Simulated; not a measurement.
**Ta3W: equation of state with PBE**

Crystal: Ta3W.

```xyz
4
Lattice="0.0000 3.2672 3.2672 3.2672 0.0000 3.2672 3.2672 3.2672 0.0000" Properties=species:S:1:pos:R:3 pbc="T T T"
W     0.0000    0.0000    0.0000
Ta    3.2672    3.2672    3.2672
Ta    4.9008    4.9008    4.9008
Ta    1.6336    1.6336    1.6336
```

The cell comes from a database or a generator and needn't be the stable form of this composition.

- Program: an electronic-structure code
- Task: equation of state
- Functional: PBE
- Potentials or basis: built-in PAW
- Cutoff: 420 eV
- Density cutoff: 1680 eV
- k mesh: 7 × 7 × 7
- Occupations: fermi-dirac, width 0.05 eV
- Spin: no spin polarisation

| Property | Result |
| --- | --- |
| Equilibrium volume | 17.61 Å³/atom |
| Bulk modulus | 224 GPa |
| Pressure derivative of the bulk modulus | 3.7 |

Energy against volume, from the lowest point:
```tsv
volume (Å³/atom)	energy (meV/atom)
16.391	65.30
16.740	31.74
17.089	10.37
17.438	0.11
17.786	0.00
18.135	9.14
18.484	26.68
```

All runs of the series together: 11 s on 2 threads of Arm Neoverse V2, on a shared host.

The run has no spin-orbit coupling, so splittings on Ta, W are missing.
